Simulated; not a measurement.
# SrCu2Sb2: lattice vibrations and screening, part 2 of 4

Aim: for SrCu2Sb2, find the equilibrium cell, relax to small forces and stress, get the zone-centre modes and read the electric field gradients at the nuclei.

DFT LDA, scalar-relativistic, plane waves, PAW. Earlier steps stand in the parts before.

**4. Tight relaxation for the response runs, with the smearing for a metal**

The response runs start from a cell at rest, found with their own mesh and filling of the bands.

Contents of input.yaml:

```yaml
crystal:
  lattice:
    - [4.4749150591, 0.0, 0.0]
    - [0.0, 4.4749150591, 0.0]
    - [0.0, 0.0, 10.492233068]
  atoms:
    - { symbol: Sr, position: [0.5, 0.0, 0.23665204] }
    - { symbol: Sr, position: [0.0, 0.5, 0.76334796] }
    - { symbol: Cu, position: [0.5, 0.0, 0.6325733916] }
    - { symbol: Cu, position: [0.0, 0.0, 0.0] }
    - { symbol: Cu, position: [0.0, 0.5, 0.3674266084] }
    - { symbol: Cu, position: [0.5, 0.5, 0.0] }
    - { symbol: Sb, position: [0.0, 0.5, 0.1282933604] }
    - { symbol: Sb, position: [0.5, 0.5, 0.5] }
    - { symbol: Sb, position: [0.0, 0.0, 0.5] }
    - { symbol: Sb, position: [0.5, 0.0, 0.8717066396] }
basis:
  ecutwfc: 420
kpoints:
  mp_grid: { grid: [8, 8, 4] }
hamiltonian:
  xc: lda
scf:
  occupations: { method: fermi_dirac, width: 0.15 }
output:
  forces: true
  stress: true
  eigenvalues: true
relax:
  adjacent_minimum: "off"
  f_tol: 0.001
  max_steps: 60
  cell: { stress_tol: 0.01 }
```

Run with:

```sh
dft run input.yaml --threads 2 --pin off --max-ram 6144MiB --backend cpu --events-out ev --progress --plain --runs-dir out
```

Standard output:

```text
Warning: RAYON_NUM_THREADS=2 ignored (pool sized by the plan → 2); use --threads N
band count auto-derived: 96 (N_el = 156.0; filled up to band 78; 94 by the electrons, moments and atoms)
Engine: dft, x86_64-unknown-linux-gnu
Pseudopotentials: kind: paw
Pseudopotential: Sr, paw, valence charge 10, recommended cutoff 420 eV (normal), Sr.paw
Pseudopotential: Cu, paw, valence charge 19, recommended cutoff 420 eV (normal), Cu.paw
Pseudopotential: Sb, paw, valence charge 15, recommended cutoff 420 eV (normal), Sb.paw
Functional definition: SPW92
  exchange = slater_x
  correlation = pw_c
Crystal: 10 atoms, lattice volume = 210.106 Å³
Basis set: ecut = 420 eV, 4155 PW (Γ)
Bands: 96, of which v1, the nominal top of the filled ones, is band 78 counted from 1 (77 counted from 0)
Symmetry: 16 space group operations
Space group: P4/nmm (ITA 129), of the structure as read, at distance tolerance 5.9e-5 Å
k-points: 45 of 256
Non-local potential: Sr, projectors of the file, l = 0: 3, l = 1: 2, l = 2: 2
Non-local potential: Cu, projectors of the file, l = 0: 3, l = 1: 2, l = 2: 3, l = 3: 1
Non-local potential: Sb, projectors of the file, l = 0: 2, l = 1: 2, l = 2: 2, l = 3: 2
PAW form: soft (Blöchl's): semilocal exchange-correlation on the pseudo side does not see the compensation charge
PAW frozen core: Sr, regenerated for the run's functional, and the local potential with it (the file was generated under x = pbe(κ = 0.804, μ = 0.2195149727645171), c = pbe(β = 0.06672455060314922))
PAW frozen core: Cu, regenerated for the run's functional, and the local potential with it (the file was generated under x = pbe(κ = 0.804, μ = 0.2195149727645171), c = pbe(β = 0.06672455060314922))
PAW frozen core: Sb, regenerated for the run's functional, and the local potential with it (the file was generated under x = pbe(κ = 0.804, μ = 0.2195149727645171), c = pbe(β = 0.06672455060314922))
PAW one-centre angular grid: Sr, 110 points (default); XC on 64 Gauss nodes
PAW one-centre angular grid: Cu, 590 points (default); XC on 64 Gauss nodes
PAW one-centre angular grid: Sb, 590 points (default); XC on 64 Gauss nodes
Initial density: superposition of atomic densities (neutral atoms: chi_scale 0, normalization atom), corrected by the library's trained network
Initial wavefunctions: pseudopotential atomic-orbital guess
Functional: x = slater, c = lda
SCF iter   1: F=—  HF=-58459.596715 eV  |F-HF|=—  |Δ(HF+E_count)|=         —  Δρ=1.10e-2  dr2=1.18e-1  ethr=1.77e-3  ⟨swp⟩=9.0  Hψ=19727  notcnv=0  defer=24
preconditioner: auto → Kerker (q_TF=auto, 2.596 Å⁻¹)  [metal: Δε(μ)=0.006 eV  Ē_g=9.755 eV  σ=0.150 eV  W_gap=0.01  n_scr=56 (ndim 8)  ℏωp=22.9 eV  f_vac=0.000  D(μ)=2.70/eV (n_scr^D=8)]
SCF iter   2: F=—  HF=-58459.576342 eV  |F-HF|=—  |Δ(HF+E_count)|=   2.04e-2  Δρ=3.17e-3  dr2=1.65e-2  ethr=7.57e-5  ⟨swp⟩=2.0  Hψ=6397  notcnv=0  defer=26
SCF iter   3: F=—  HF=-58459.574210 eV  |F-HF|=—  |Δ(HF+E_count)|=   2.13e-3  Δρ=1.98e-3  dr2=8.17e-3  ethr=1.06e-5  ⟨swp⟩=2.0  Hψ=6865  notcnv=0  defer=26
SCF iter   4: F=—  HF=-58459.573163 eV  |F-HF|=—  |Δ(HF+E_count)|=   1.05e-3  Δρ=3.79e-4  dr2=1.60e-3  ethr=5.24e-6  ⟨swp⟩=1.0  Hψ=4208  notcnv=0  defer=26
SCF iter   5: F=—  HF=-58459.573043 eV  |F-HF|=—  |Δ(HF+E_count)|=   1.20e-4  Δρ=1.25e-4  dr2=3.26e-4  ethr=1.03e-6  ⟨swp⟩=1.0  Hψ=4209  notcnv=0  defer=26
SCF iter   6: F=—  HF=-58459.572997 eV  |F-HF|=—  |Δ(HF+E_count)|=   4.58e-5  Δρ=7.38e-5  dr2=2.83e-5  ethr=2.09e-7  ⟨swp⟩=2.0  Hψ=4799  notcnv=0  defer=26
SCF iter   7: F=—  HF=-58459.572993 eV  |F-HF|=—  |Δ(HF+E_count)|=   4.00e-6  Δρ=1.00e-4  dr2=1.41e-5  ethr=1.82e-8  ⟨swp⟩=2.0  Hψ=7628  notcnv=0  defer=26
SCF iter   8: F=—  HF=-58459.572989 eV  |F-HF|=—  |Δ(HF+E_count)|=   3.90e-6  Δρ=3.75e-5  dr2=4.00e-6  ethr=9.05e-9  ⟨swp⟩=2.0  Hψ=7544  notcnv=0  defer=26
SCF iter   9: F=—  HF=-58459.572989 eV  |F-HF|=—  |Δ(HF+E_count)|=   3.65e-7  Δρ=8.35e-6  dr2=3.23e-7  ethr=2.56e-9  ⟨swp⟩=2.0  Hψ=5120  notcnv=0  defer=26
SCF iter  10: F=-58459.572989 eV  HF=-58459.572989 eV  |F-HF|=3.39e-8  |Δ(HF+E_count)|=   1.24e-8  Δρ=2.92e-6  dr2=4.20e-8  ethr=6.41e-11  ⟨swp⟩=10.2  Hψ=18060  notcnv=0
SCF 1 converged in 10 iterations: F = -58459.572989 eV  dr2 = 4.20e-8
relax step   1: F+E_penalty+E_count = -58459.57298895 eV  Δ(F+E_penalty+E_count) = +0.000e0 eV  max|allowed force component| = 1.752e-2 eV/Å  Δτ_max = 0.0000 Å  P = +0.094 GPa  Ω = 210.106 Å³  (10 SCF iters, dr2 threshold 1.00e-7 eV, accepted)
[... 14 lines left out ...]
relax step   2: F+E_penalty+E_count = -58459.57313536 eV  Δ(F+E_penalty+E_count) = -1.464e-4 eV  max|allowed force component| = 4.285e-3 eV/Å  Δτ_max = 0.0052 Å  P = -0.052 GPa  Ω = 210.482 Å³  energy of the carried Pulay correction = -1.153e-4 eV  (8 SCF iters, dr2 threshold 4.94e-8 eV, accepted)
[... 11 lines left out ...]
relax step   3: F+E_penalty+E_count = -58459.57319552 eV  Δ(F+E_penalty+E_count) = -6.016e-5 eV  max|allowed force component| = 1.699e-3 eV/Å  Δτ_max = 0.0003 Å  P = -0.008 GPa  Ω = 210.363 Å³  energy of the carried Pulay correction = -7.898e-5 eV  (7 SCF iters, dr2 threshold 7.15e-9 eV, accepted)
[... 12 lines left out ...]
relax step   4: F+E_penalty+E_count = -58459.57320396 eV  Δ(F+E_penalty+E_count) = -8.444e-6 eV  max|allowed force component| = 8.200e-4 eV/Å  Δτ_max = 0.0002 Å  P = +0.000 GPa  Ω = 210.341 Å³  energy of the carried Pulay correction = -7.222e-5 eV  (8 SCF iters, dr2 threshold 4.17e-10 eV, accepted)
[... 19 lines left out ...]
relax step   5: F+E_penalty+E_count = -58459.57327443 eV  Δ(F+E_penalty+E_count) = -7.046e-5 eV  max|allowed force component| = 8.314e-4 eV/Å  Δτ_max = 0.0000 Å  P = -0.000 GPa  Ω = 210.341 Å³  stress off target by 1.55e-3 GPa  SCF on the basis re-selected at this cell (its energy is not comparable with the rows above)  (11 SCF iters)
basis re-selected at this cell: Δ(F+E_penalty+E_count) = -7.046e-5 eV, ΔP = -0.000 GPa vs the last step (what re-selecting the basis moved, of the pressure what is left beyond the Pulay correction that the steps carried, after the strain that the cell walked since its last selection, with what the two solves' SCF thresholds leave and, on support functions, any second-order correction that the steps lacked; it is no measure of the basis error at this ecutwfc). This SCF's stress stands 1.55e-3 GPa from its target on what of the cell is left free (relax.cell.stress_tol is 1.00e-2 GPa) and its largest allowed force component is 8.31e-4 eV/Å (relax.f_tol is 1.00e-3 eV/Å): within both
SCF converged after 11 iterations
Free energy (F): -58459.573274 eV
Harris-Foulkes:  -58459.573274 eV  (|F-HF|=2.18e-11)
Internal energy: -58459.371119 eV  (E = F + TS)
E sigma→0 (E₀):  -58459.472197 eV
Entropy (-TS):   -0.202155 eV (-20.216 meV/atom)
Fermi energy:    12.449743 eV
--- Per-component energies (eV) ---
  E_band       = -2418.380065
  E_kinetic    = 2541.281395
  E_local      = -29012.712452  (includes V_loc(G=0)·N_el)
  E_nonlocal   = 3470.476776
  E_hartree    = 12836.461469
  E_xc         = -1256.878235
  E_vxc        = -1183.062193  (∫ρ·V_xc dr)
  E_paw        = -29290.686044  (= ΣΔE_a)
  E_vpaw       = -3907.287418  (= ΣTr[D̂ρ^β])
  E_aug_tail   = 0.000893  (compensation charges beyond the density's cutoff)
  E_ewald      = -17751.937127
  E_core_change = 4.622205  (= ΣΔE_core)
  E_smearing   = -0.202155  (= −TS)
  E_closure    = 0.000000  (closes the sum)
  Σ components = -58459.573274   (vs F -58459.573274, Δ=0.00e0)
--- Forces (eV/Å), atoms counted from 1 ---
  atom   1  Sr    -0.00000000    -0.00000000    -0.00010438
  atom   2  Sr     0.00000000     0.00000000     0.00010438
  atom   3  Cu    -0.00000000    -0.00000000    -0.00083137
  atom   4  Cu     0.00000000    -0.00000000     0.00000000
  atom   5  Cu     0.00000000     0.00000000     0.00083137
  atom   6  Cu    -0.00000000     0.00000000    -0.00000000
  atom   7  Sb    -0.00000000     0.00000000    -0.00041055
  atom   8  Sb     0.00000000    -0.00000000    -0.00000000
  atom   9  Sb    -0.00000000     0.00000000     0.00000000
  atom  10  Sb     0.00000000     0.00000000     0.00041055
  max |Σ_I F_I| component: 4.34e-19 eV/Å
--- Stress (GPa, compression-positive) ---
        0.000757       0.000000      -0.000000
        0.000000       0.000757      -0.000000
       -0.000000      -0.000000      -0.001545
  P = ⅓ Tr σ = -0.0000 GPa (-0.000 kbar)
--- Band table (eV; the first three rows and the last of 45) ---
  k-point 0: bands = ["-99.9628", "-99.9628", "-99.5940", "-99.5937", "-57.8063", "-57.8063", "-57.7739", "-57.7739", "-57.7739", "-57.7739", "-57.4324", "-57.4318", "-57.4158", "-57.4158", "-57.4123", "-57.4123", "-22.8996", "-22.8994", "-16.7609", "-16.7133", "-16.6216", "-16.5908", "-16.5908", "-16.5690", "-16.5498", "-16.5498", "-16.5482", "-16.4893", "-16.1418", "-16.1394", "-16.1370", "-16.1370", "-16.1367", "-16.1338", "-16.1319", "-16.1319", "-16.1270", "-16.1230", "-5.0889", "-5.0433", "-4.9570", "-4.9570", "-4.9543", "-4.9543", "0.0211", "1.5229", "2.6258", "4.8386", "6.7077", "7.2510", "7.3503", "7.3503", "8.0975", "8.3455", "8.4618", "8.4618", "8.8452", "8.8452", "8.8456", "8.9178", "8.9338", "8.9948", "8.9948", "9.0009", "9.3473", "9.4530", "9.5398", "9.7461", "9.7968", "9.8666", "9.8788", "9.8788", "10.3715", "10.3715", "12.4112", "12.5095", "12.7283", "12.8308", "12.8308", "12.9713", "14.3411", "14.6080", "14.6080", "14.6136", "14.7846", "15.0681", "15.0681", "16.0137", "16.2776", "16.3182", "16.7451", "16.8493", "16.9805", "16.9805", "17.2672", "18.2519"]
[... 3 lines left out ...]
--- Relaxed structure (4 steps of the walk, 4 accepted, 1 SCFs on fresh bases) ---
  F+E_penalty+E_count = -58459.57327443 eV   max|allowed force component| = 8.314e-4 eV/Å   (the final SCF, on the basis selected at the relaxed cell)
  cell:  # Å, volume = 210.3410 Å³
    - [4.479869635357161, 5.073965216006853e-34, -8.109283693439523e-34]
    - [3.6242608685763233e-34, 4.479869635357161, 5.866772281007923e-34]
    - [-1.9863428093137913e-33, 1.3755689508349516e-33, 10.480771211565564]
  atoms:
    - { symbol: Sr, position: [0.5, 8.910284967042684e-37, 0.23715052309247125] }
    - { symbol: Sr, position: [-3.0698453490226516e-35, 0.5, 0.7628494769075288] }
    - { symbol: Cu, position: [0.5, -2.1351060204046317e-36, 0.6324164957900371] }
    - { symbol: Cu, position: [-1.2081001466635715e-34, -4.539201775663293e-37, 8.274775877630244e-21] }
    - { symbol: Cu, position: [5.840439618020107e-35, 0.5, 0.36758350420996316] }
    - { symbol: Cu, position: [0.5, 0.5, 8.27477587763085e-21] }
    - { symbol: Sb, position: [7.118140858577184e-35, 0.5, 0.1282614148269614] }
    - { symbol: Sb, position: [0.5, 0.5, 0.5] }
    - { symbol: Sb, position: [6.748279973152766e-35, 1.2272656652719168e-36, 0.5] }
    - { symbol: Sb, position: [0.5, -4.539201775663468e-37, 0.8717385851730388] }
```

It took 5.2 min on 2 threads of Intel Xeon at 2.50GHz (Skylake/Cascade Lake), shared host; peak memory 0.99 GiB.

The steps of the relaxation:

| step | energy from step 1 (eV/cell) | largest force component (eV/Å) | pressure (GPa) | volume (Å³) |
| --- | --- | --- | --- | --- |
| 1 | 0.0000 | 0.0175 | 0.09 | 210.11 |
| 2 | -0.0001 | 0.0043 | -0.05 | 210.48 |
| 3 | -0.0002 | 0.0017 | -0.01 | 210.36 |
| 4 | -0.0002 | 0.0008 | 0.00 | 210.34 |
| 5 | -0.0003 | 0.0008 | 0.00 | 210.34 |

Step 1 is the start. Step 5 repeats the geometry before it on a plane-wave basis chosen anew for that cell, so its energy need not be comparable with the rows above.

|  | before | after | change |
| --- | --- | --- | --- |
| a (Å) | 4.475 | 4.480 | +0.1 % |
| b (Å) | 4.475 | 4.480 | +0.1 % |
| c (Å) | 10.492 | 10.481 | -0.1 % |
| volume (Å³/atom) | 21.01 | 21.03 | +0.1 % |
| shortest distance (Å) | 2.509 | 2.508 | 0.0 % |
| space group (0.01 Å) | P4/nmm | P4/nmm | same |

Forces and stress were held to the start's 16 operations: a distortion of lower symmetry was not tested.

[end of part 2 of 4]
